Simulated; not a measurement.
# BiTe: energies, forces and stress near the listed structure

Aim: see how energy, forces, stress and gap of BiTe answer to random distortions, swapped elements, distortions that keep the symmetry. Nothing is relaxed unless a step says so.

Computed with an electronic-structure code (DFT PBEsol, scalar-relativistic, plane waves, PAW, unless a step's input says otherwise).

1 further run of the same task is left out (set aside as unsound or not needed).

## (1) The starting structure

The structure is cubic, space group Fm-3m (No. 225). Conventional cell: a = 6.470 Å, b = 6.470 Å, c = 6.470 Å, α = 90.00°, β = 90.00°, γ = 90.00°. Bi (site symmetry m-3m) is surrounded by 6 Te at 3.23 Å. Te (site symmetry m-3m) has 6 Bi at 3.23 Å as nearest neighbours.

Structure file:

```xyz
2
Lattice="0.0000 3.2350 3.2350 3.2350 0.0000 3.2350 3.2350 3.2350 0.0000" Properties=species:S:1:pos:R:3 pbc="T T T"
Bi    0.0000    0.0000    0.0000
Te    3.2350    3.2350    3.2350
```

The structure comes from the Crystallography Open Database.

## (2) A change within the space group

Against the listed cell: strain xx, yy, zz, yz, xz, xy = -3.5, -3.5, -3.5, +0.0, +0.0, +0.0 %.

input.yaml reads:

```yaml
crystal:
  lattice:
    - [0.0, 3.12213085, 3.12213085]
    - [3.12213085, 0.0, 3.12213085]
    - [3.12213085, 3.12213085, 0.0]
  atoms:
    - { symbol: Bi, position: [0.0, 0.0, 0.0] }
    - { symbol: Te, position: [0.5, 0.5, 0.5] }
basis:
  ecutwfc: 420
kpoints:
  mp_grid: { grid: [12, 12, 12] }
hamiltonian:
  xc: pbesol
scf:
  occupations: { method: gaussian, width: 0.1 }
output:
  forces: true
  stress: true
  eigenvalues: true
```

The run is started by

```
dft run input.yaml --threads 1 --pin off --max-ram 1331MiB --backend cpu --events-out ev --progress --plain --runs-dir out
```

The program printed, cut to the lines that bear on the results:

```text
Warning: RAYON_NUM_THREADS=1 ignored (pool sized by the plan → 1); use --threads N
[...]
Pseudopotentials: kind: paw
Pseudopotential: Bi, paw, valence charge 15, recommended cutoff 420 eV (normal), Bi.paw
Pseudopotential: Te, paw, valence charge 16, recommended cutoff 420 eV (normal), Te.paw
Functional definition: PBEsol
[...]
Crystal: 2 atoms, lattice volume = 60.867 Å³
Basis set: ecut = 420 eV, 1243 PW (Γ), exchange–correlation on 60×60×60 points (8 copies of the dense FFT grid, shifted against one another)
Bands: 20, of which v1, the nominal top of the filled ones, is band 16 counted from 1 (15 counted from 0)
Symmetry: 48 space group operations
Space group: Fm-3m (ITA 225), of the structure as read, at distance tolerance 3.9e-5 Å
k-points: 72 of 1728
[...]
SCF iter   1: F=—  HF=-19143.620153 eV  |F-HF|=—  |Δ(HF+E_count)|=         —  Δρ=2.18e-3  dr2=4.33e-3  ethr=1.77e-3  ⟨swp⟩=6.1  Hψ=7378  notcnv=0
[...]
SCF iter   6: F=-19143.616990 eV  HF=-19143.616990 eV  |F-HF|=1.66e-9  |Δ(HF+E_count)|=   3.11e-7  Δρ=9.07e-6  dr2=5.01e-8  ethr=3.23e-10  ⟨swp⟩=9.0  Hψ=8162  notcnv=0
[...]
SCF converged after 6 iterations
Free energy (F): -19143.616990 eV
[...]
E sigma→0 (E₀):  -19143.614429 eV
Entropy (-TS):   -0.005123 eV (-2.561 meV/atom)
Fermi energy:    11.349910 eV
[...]
--- Forces (eV/Å), atoms counted from 1 ---
  atom   1  Bi     0.00000000    -0.00000000     0.00000000
  atom   2  Te     0.00000000    -0.00000000    -0.00000000
[...]
--- Stress (GPa, compression-positive) ---
        4.557836      -0.000000       0.000000
        0.000000       4.557836       0.000000
        0.000000       0.000000       4.557836
  P = ⅓ Tr σ = 4.5578 GPa (45.578 kbar)
--- Band table (eV; the first three rows and the last of 72) ---
  k-point 0: bands = ["-26.0431", "-26.0431", "-26.0383", "-26.0383", "-26.0383", "-11.7686", "-11.7686", "-11.7567", "-11.7567", "-11.7567", "-2.9584", "3.6583", "8.5410", "8.5410", "8.5410", "13.7427", "13.7427", "13.7427", "15.8599", "15.8599"]
[...]
```

It took 9.1 s on 1 thread of an x86-64 CPU, shared host; peak memory 0.4 GiB.

## (3) Changed: mp_grid.grid [10, 10, 10]

Edit input.yaml of step 2 so:

```diff
@@ -11,3 +11,3 @@
 kpoints:
-  mp_grid: { grid: [12, 12, 12] }
+  mp_grid: { grid: [10, 10, 10] }
 hamiltonian:
@@ -18,3 +18,3 @@
   forces: true
+  eigenvalues: true
   stress: true
-  eigenvalues: true
```

The run is started by

```
dft run input.yaml --threads 1 --pin off --max-ram 1331MiB --backend cpu --events-out ev --progress --plain --runs-dir out
```

The program printed, cut to the lines that bear on the results:

```text
Warning: RAYON_NUM_THREADS=1 ignored (pool sized by the plan → 1); use --threads N
[...]
[... 4 set-up lines as earlier in the session ...]
[...]
Crystal: 2 atoms, lattice volume = 60.867 Å³
Basis set: ecut = 420 eV, 1243 PW (Γ), exchange–correlation on 60×60×60 points (8 copies of the dense FFT grid, shifted against one another)
Bands: 20, of which v1, the nominal top of the filled ones, is band 16 counted from 1 (15 counted from 0)
[... 2 set-up lines as earlier in the session ...]
k-points: 47 of 1000
[...]
SCF iter   1: F=—  HF=-19143.614754 eV  |F-HF|=—  |Δ(HF+E_count)|=         —  Δρ=2.13e-3  dr2=4.05e-3  ethr=1.77e-3  ⟨swp⟩=6.1  Hψ=4788  notcnv=0
[...]
SCF iter   6: F=-19143.611630 eV  HF=-19143.611630 eV  |F-HF|=9.40e-9  |Δ(HF+E_count)|=   2.86e-7  Δρ=9.35e-6  dr2=4.57e-8  ethr=3.23e-10  ⟨swp⟩=8.8  Hψ=5297  notcnv=0
[...]
SCF converged after 6 iterations
Free energy (F): -19143.611630 eV
[...]
E sigma→0 (E₀):  -19143.607554 eV
Entropy (-TS):   -0.008153 eV (-4.076 meV/atom)
Fermi energy:    11.366131 eV
[...]
--- Forces (eV/Å), atoms counted from 1 ---
  atom   1  Bi     0.00000000     0.00000000     0.00000000
  atom   2  Te     0.00000000    -0.00000000    -0.00000000
[...]
--- Stress (GPa, compression-positive) ---
        4.597844       0.000000       0.000000
        0.000000       4.597844       0.000000
       -0.000000       0.000000       4.597844
  P = ⅓ Tr σ = 4.5978 GPa (45.978 kbar)
--- Band table (eV; the first three rows and the last of 47) ---
  k-point 0: bands = ["-26.0384", "-26.0384", "-26.0337", "-26.0337", "-26.0337", "-11.7695", "-11.7695", "-11.7578", "-11.7578", "-11.7578", "-2.9573", "3.6594", "8.5424", "8.5424", "8.5424", "13.7429", "13.7429", "13.7430", "15.8603", "15.8603"]
[...]
```

Run time: 6.1 s. Hardware: 1 thread of an x86-64 CPU, shared host; peak memory 0.37 GiB.

```tsv
run	ending	energy change	pressure (GPa)	gap (eV)	force (eV/Å)	cycles	time
step 2	converged	0	4.6	0.00	0.00	6	9.1 s
variant	converged	+2.7 meV/atom	4.6	0.00	0.00	6	6.1 s
```

Changing the k-point mesh moves the energy by +2.7 meV/atom. Sampling errors of the energy have no fixed sign. Cost: 6.1 s against 9.1 s.

## (4) A random distortion, cell strained

The change: strain xx, yy, zz, yz, xz, xy = -1.3, +0.6, -0.2, +0.9, +0.3, +0.3 %; atoms moved by 0.15 Å root mean square, at most 0.15 Å.

input.yaml reads:

```yaml
crystal:
  lattice:
    - [0.01970115, 3.2807429, 3.2556393]
    - [3.2017442, 0.03762305, 3.2377174]
    - [3.20210005, 3.26317685, 0.0372672]
  atoms:
    - { symbol: Bi, position: [-0.0152751159, -0.0106043277, -0.0141653787] }
    - { symbol: Te, position: [0.5152751159, 0.5106043277, 0.5141653787] }
basis:
  ecutwfc: 420
kpoints:
  mp_grid: { grid: [10, 10, 10] }
hamiltonian:
  xc: pbesol
scf:
  occupations: { method: gaussian, width: 0.1 }
output:
  forces: true
  stress: true
  eigenvalues: true
```

The run is started by

```
dft run input.yaml --threads 1 --pin off --max-ram 1331MiB --backend cpu --events-out ev --progress --plain --runs-dir out
```

The program printed, cut to the lines that bear on the results:

```text
Warning: RAYON_NUM_THREADS=1 ignored (pool sized by the plan → 1); use --threads N
[...]
[... 4 set-up lines as earlier in the session ...]
[...]
Crystal: 2 atoms, lattice volume = 67.036 Å³
Basis set: ecut = 420 eV, 1307 PW (Γ), exchange–correlation on 64×64×64 points (8 copies of the dense FFT grid, shifted against one another)
Bands: 20, of which v1, the nominal top of the filled ones, is band 16 counted from 1 (15 counted from 0)
Symmetry: 1 space group operations
Space group: P1 (ITA 1), of the structure as read, at distance tolerance 4.1e-5 Å
k-points: 504 of 1000 (time reversal used)
[...]
SCF iter   1: F=—  HF=-19143.553176 eV  |F-HF|=—  |Δ(HF+E_count)|=         —  Δρ=2.20e-3  dr2=4.79e-3  ethr=1.77e-3  ⟨swp⟩=6.2  Hψ=51325  notcnv=0
[...]
SCF iter   7: F=-19143.549822 eV  HF=-19143.549822 eV  |F-HF|=5.26e-8  |Δ(HF+E_count)|=   4.19e-8  Δρ=9.17e-6  dr2=5.84e-8  ethr=3.23e-10  ⟨swp⟩=7.5  Hψ=52819  notcnv=0
[...]
SCF converged after 7 iterations
Free energy (F): -19143.549822 eV
[...]
E sigma→0 (E₀):  -19143.545652 eV
Entropy (-TS):   -0.008341 eV (-4.170 meV/atom)
Fermi energy:    9.908783 eV
[...]
--- Forces (eV/Å), atoms counted from 1 ---
  atom   1  Bi     0.41982950     0.43693865     0.40535346
  atom   2  Te    -0.41982350    -0.43693177    -0.40534727
[...]
--- Stress (GPa, compression-positive) ---
        0.985141      -0.558916      -0.512644
       -0.558916      -0.058559      -0.534430
       -0.512644      -0.534430       0.227381
  P = ⅓ Tr σ = 0.3847 GPa (3.847 kbar)
--- Band table (eV; the first three rows and the last of 504) ---
  k-point 0: bands = ["-27.4232", "-27.4220", "-27.4136", "-27.4110", "-27.4068", "-13.2643", "-13.2595", "-13.2439", "-13.2418", "-13.2338", "-3.8869", "1.7853", "7.0952", "7.2640", "7.3582", "11.5103", "11.8017", "12.0130", "14.5783", "14.6599"]
[...]
```

It took 1.8 min on 1 thread of an x86-64 CPU, shared host; peak memory 0.89 GiB.

## (5) A change within the space group

What differs from the listed cell: strain xx, yy, zz, yz, xz, xy = +2.8, +2.8, +2.8, +0.0, +0.0, +0.0 %.

input.yaml reads:

```yaml
crystal:
  lattice:
    - [0.0, 3.3258388, 3.3258388]
    - [3.3258388, 0.0, 3.3258388]
    - [3.3258388, 3.3258388, 0.0]
  atoms:
    - { symbol: Bi, position: [0.0, 0.0, 0.0] }
    - { symbol: Te, position: [0.5, 0.5, 0.5] }
basis:
  ecutwfc: 420
kpoints:
  mp_grid: { grid: [12, 12, 12] }
hamiltonian:
  xc: pbesol
scf:
  occupations: { method: gaussian, width: 0.1 }
output:
  forces: true
  stress: true
  eigenvalues: true
```

The run is started by

```
dft run input.yaml --threads 1 --pin off --max-ram 1331MiB --backend cpu --events-out ev --progress --plain --runs-dir out
```

The program printed, cut to the lines that bear on the results:

```text
Warning: RAYON_NUM_THREADS=1 ignored (pool sized by the plan → 1); use --threads N
[...]
[... 4 set-up lines as earlier in the session ...]
[...]
Crystal: 2 atoms, lattice volume = 73.576 Å³
Basis set: ecut = 420 eV, 1459 PW (Γ), exchange–correlation on 64×64×64 points (8 copies of the dense FFT grid, shifted against one another)
Bands: 20, of which v1, the nominal top of the filled ones, is band 16 counted from 1 (15 counted from 0)
[... 1 set-up line as earlier in the session ...]
Space group: Fm-3m (ITA 225), of the structure as read, at distance tolerance 4.2e-5 Å
k-points: 72 of 1728
[...]
SCF iter   1: F=—  HF=-19143.542036 eV  |F-HF|=—  |Δ(HF+E_count)|=         —  Δρ=2.56e-3  dr2=1.10e-2  ethr=1.77e-3  ⟨swp⟩=6.4  Hψ=7414  notcnv=0
[...]
SCF iter   6: F=-19143.537677 eV  HF=-19143.537677 eV  |F-HF|=3.58e-9  |Δ(HF+E_count)|=   5.95e-8  Δρ=2.48e-6  dr2=4.54e-9  ethr=3.23e-10  ⟨swp⟩=8.1  Hψ=7737  notcnv=0
[...]
SCF converged after 6 iterations
Free energy (F): -19143.537677 eV
[...]
E sigma→0 (E₀):  -19143.533782 eV
Entropy (-TS):   -0.007791 eV (-3.895 meV/atom)
Fermi energy:    8.421319 eV
[...]
--- Forces (eV/Å), atoms counted from 1 ---
  atom   1  Bi    -0.00000000     0.00000000     0.00000000
  atom   2  Te     0.00000000    -0.00000000    -0.00000000
[...]
--- Stress (GPa, compression-positive) ---
       -4.846907       0.000000       0.000000
        0.000000      -4.846907      -0.000000
       -0.000000      -0.000000      -4.846907
  P = ⅓ Tr σ = -4.8469 GPa (-48.469 kbar)
--- Band table (eV; the first three rows and the last of 72) ---
  k-point 0: bands = ["-28.6183", "-28.6183", "-28.6181", "-28.6181", "-28.6181", "-14.6086", "-14.6086", "-14.6076", "-14.6076", "-14.6076", "-4.5472", "0.0165", "6.1226", "6.1226", "6.1226", "10.4133", "10.4133", "10.4133", "13.2199", "13.2199"]
[...]
```

Run time: 9.2 s. Hardware: 1 thread of an x86-64 CPU, shared host; peak memory 0.42 GiB.

## (6) The same system, input altered

Edit input.yaml of step 5 so:

```diff
@@ -10,2 +10,3 @@
   ecutwfc: 420
+  ecutrho_ratio: 2
 kpoints:
@@ -16,5 +17,6 @@
   occupations: { method: gaussian, width: 0.1 }
+  max_iter: 80
 output:
   forces: true
+  eigenvalues: true
   stress: true
-  eigenvalues: true
```

The run is started by

```
dft run input.yaml --threads 1 --pin off --max-ram 1331MiB --backend cpu --events-out ev --progress --plain --runs-dir out
```

The program printed, cut to the lines that bear on the results:

```text
Warning: basis.ecutrho_ratio = 2 (ecutrho = 840 eV) is below the records' recommended 1680 eV
settings of this run that can trade accuracy for cost: basis.ecutrho_ratio < 4. Do not mix this run's numbers with those of runs without the same settings; the input reference describes each key
Warning: RAYON_NUM_THREADS=1 ignored (pool sized by the plan → 1); use --threads N
[...]
[... 4 set-up lines as earlier in the session ...]
[...]
Crystal: 2 atoms, lattice volume = 73.576 Å³
Basis set: ecut = 420 eV, 1459 PW (Γ), exchange–correlation on 60×60×60 points (8 copies of the dense FFT grid, shifted against one another)
Bands: 20, of which v1, the nominal top of the filled ones, is band 16 counted from 1 (15 counted from 0)
[... 1 set-up line as earlier in the session ...]
[...]
SCF converged after 6 iterations
Free energy (F): -19143.537728 eV
[...]
E sigma→0 (E₀):  -19143.533833 eV
Entropy (-TS):   -0.007790 eV (-3.895 meV/atom)
Fermi energy:    8.421446 eV
[...]
--- Forces (eV/Å), atoms counted from 1 ---
  atom   1  Bi     0.00000000    -0.00000000     0.00000000
  atom   2  Te     0.00000000     0.00000000     0.00000000
[...]
--- Stress (GPa, compression-positive) ---
       -4.855503       0.000000       0.000000
        0.000000      -4.855503      -0.000000
       -0.000000      -0.000000      -4.855503
  P = ⅓ Tr σ = -4.8555 GPa (-48.555 kbar)
--- Band table (eV; the first three rows and the last of 72) ---
  k-point 0: bands = ["-28.6184", "-28.6184", "-28.6182", "-28.6182", "-28.6182", "-14.6086", "-14.6086", "-14.6077", "-14.6077", "-14.6077", "-4.5471", "0.0166", "6.1226", "6.1226", "6.1226", "10.4134", "10.4134", "10.4134", "13.2200", "13.2200"]
[...]
settings of this run that can trade accuracy for cost: basis.ecutrho_ratio < 4. Do not mix this run's numbers with those of runs without the same settings; the input reference describes each key
```

Run time: 17 s. Hardware: 1 thread of an x86-64 CPU, shared host; peak memory 0.42 GiB.

## (7) Checking the result

The program finished normally, with warnings (cutoff below recommended). Its log warns: «basis.ecutrho_ratio = 2 (ecutrho = 840 eV) is below the records' recommended 1680 eV»

In the input, basis.ecutrho_ratio is 2. The risk: density grid too coarse. Here it did no harm, as the sound run's energy shows (within 1 meV an atom).

The way back: delete basis.ecutrho_ratio (the default then holds).

```tsv
run	ending	energy change	pressure (GPa)	gap (eV)	force (eV/Å)	cycles	time
step 5	converged	0	-4.8	0.00	0.00	6	9.2 s
altered	converged	0.0 meV/atom	-4.9	0.00	0.00	6	17 s
```

Changing the numerical grids leaves the energy as it was (0.0 meV/atom). Cost: 17 s against 9.2 s.

## (8) One element swapped, cell strained: Bi → As, first probe

Against the listed cell: As takes all sites of Bi, and lengths are scaled by 0.939 as a first guess of the size; strain xx, yy, zz, yz, xz, xy = +2.2, +2.2, +2.2, +0.0, +0.0, +0.0 %.

input.yaml reads:

```yaml
crystal:
  lattice:
    - [0.0, 3.1042658453, 3.1042658453]
    - [3.1042658453, 0.0, 3.1042658453]
    - [3.1042658453, 3.1042658453, 0.0]
  atoms:
    - { symbol: As, position: [0.0, 0.0, 0.0] }
    - { symbol: Te, position: [0.5, 0.5, 0.5] }
basis:
  ecutwfc: 420
kpoints:
  mp_grid: { grid: [6, 6, 6] }
hamiltonian:
  xc: pbesol
scf:
  occupations: { method: gaussian, width: 0.1 }
output:
  forces: true
  stress: true
  eigenvalues: true
```

The run is started by

```
dft run input.yaml --threads 1 --pin off --max-ram 1331MiB --backend cpu --events-out ev --progress --plain --runs-dir out
```

The program printed, cut to the lines that bear on the results:

```text
[...]
SCF converged after 6 iterations
Free energy (F): -11714.082120 eV
[...]
E sigma→0 (E₀):  -11714.076765 eV
Entropy (-TS):   -0.010709 eV (-5.355 meV/atom)
Fermi energy:    8.094781 eV
[...]
--- Forces (eV/Å), atoms counted from 1 ---
  atom   1  As    -0.00000000     0.00000000     0.00000000
  atom   2  Te     0.00000000    -0.00000000     0.00000000
[...]
--- Stress (GPa, compression-positive) ---
       -8.663888       0.000000       0.000000
       -0.000000      -8.663888       0.000000
        0.000000       0.000000      -8.663888
  P = ⅓ Tr σ = -8.6639 GPa (-86.639 kbar)
--- Band table (eV; the first three rows and the last of 16) ---
  k-point 0: bands = ["-28.9812", "-28.9812", "-28.9812", "-28.9773", "-28.9773", "-27.8162", "-27.8162", "-27.8162", "-27.8148", "-27.8148", "-5.0009", "0.5829", "5.9904", "5.9904", "5.9904", "10.2197", "10.2197", "10.2197", "13.4668", "13.4668"]
[...]
```

It took 2.8 s on 1 thread of an x86-64 CPU, shared host; peak memory 0.34 GiB.

## (9) One element swapped, cell strained: Bi → As

Edit input.yaml of step 8 so:

```diff
@@ -11,3 +11,3 @@
 kpoints:
-  mp_grid: { grid: [6, 6, 6] }
+  mp_grid: { grid: [12, 12, 12] }
 hamiltonian:
```

The run is started by

```
dft run input.yaml --threads 1 --pin off --max-ram 1331MiB --backend cpu --events-out ev --progress --plain --runs-dir out
```

The program printed, cut to the lines that bear on the results:

```text
Warning: RAYON_NUM_THREADS=1 ignored (pool sized by the plan → 1); use --threads N
[...]
[... 1 set-up line as earlier in the session ...]
Pseudopotential: As, paw, valence charge 15, recommended cutoff 420 eV (normal), As.paw
[... 2 set-up lines as earlier in the session ...]
[...]
Crystal: 2 atoms, lattice volume = 59.828 Å³
Basis set: ecut = 420 eV, 1211 PW (Γ), exchange–correlation on 60×60×60 points (8 copies of the dense FFT grid, shifted against one another)
Bands: 20, of which v1, the nominal top of the filled ones, is band 16 counted from 1 (15 counted from 0)
[... 2 set-up lines as earlier in the session ...]
k-points: 72 of 1728
[...]
SCF iter   1: F=—  HF=-11714.089286 eV  |F-HF|=—  |Δ(HF+E_count)|=         —  Δρ=2.94e-3  dr2=1.23e-2  ethr=1.77e-3  ⟨swp⟩=5.7  Hψ=6917  notcnv=0
[...]
SCF iter   6: F=-11714.084875 eV  HF=-11714.084875 eV  |F-HF|=6.49e-10  |Δ(HF+E_count)|=   3.23e-8  Δρ=1.74e-6  dr2=2.22e-9  ethr=3.03e-10  ⟨swp⟩=5.2  Hψ=6826  notcnv=0
[...]
SCF converged after 6 iterations
Free energy (F): -11714.084875 eV
[...]
E sigma→0 (E₀):  -11714.081839 eV
Entropy (-TS):   -0.006073 eV (-3.036 meV/atom)
Fermi energy:    8.150606 eV
[...]
--- Forces (eV/Å), atoms counted from 1 ---
  atom   1  As    -0.00000000     0.00000000    -0.00000000
  atom   2  Te     0.00000000    -0.00000000    -0.00000000
[...]
--- Stress (GPa, compression-positive) ---
       -8.538234      -0.000000       0.000000
       -0.000000      -8.538234       0.000000
        0.000000      -0.000000      -8.538234
  P = ⅓ Tr σ = -8.5382 GPa (-85.382 kbar)
--- Band table (eV; the first three rows and the last of 72) ---
  k-point 0: bands = ["-28.9850", "-28.9850", "-28.9850", "-28.9814", "-28.9814", "-27.8100", "-27.8100", "-27.8100", "-27.8087", "-27.8087", "-5.0022", "0.5824", "5.9893", "5.9893", "5.9893", "10.2192", "10.2192", "10.2192", "13.4656", "13.4656"]
[...]
```

Wall time 7.5 s (1 thread of an x86-64 CPU, shared host); peak memory 0.4 GiB.

## (10) Summary of results

```
step                                         case  energy (meV/atom)  pressure (GPa)  largest force (eV/Å)  gap on the mesh (eV)
   2              a change within the space group               +0.0             4.6                  0.00                  0.00
   4           a random distortion, cell strained             +34.4*             0.4                  0.73                  0.00
   5              a change within the space group              +40.3            -4.8                  0.00                  0.00
   9  one element swapped, cell strained: Bi → As                n/a            -8.5                  0.00                  0.00
```

Energies are counted from step 2, with the smearing taken to zero; a star marks another k mesh, which can shift energies by itself, so starred rows don't rank against the others. Other atoms or functionals have another zero of energy (n/a). A gap of 0.00 means none on the mesh at this level.

**Reading.** Among the distorted cells of the listed formula and level the largest force, 0.73 eV/Å, comes in step 4, shared by 2 atoms. The distorted cells of the listed formula and level show no gap on the mesh. Spin-orbit coupling is left out for Bi, Te.
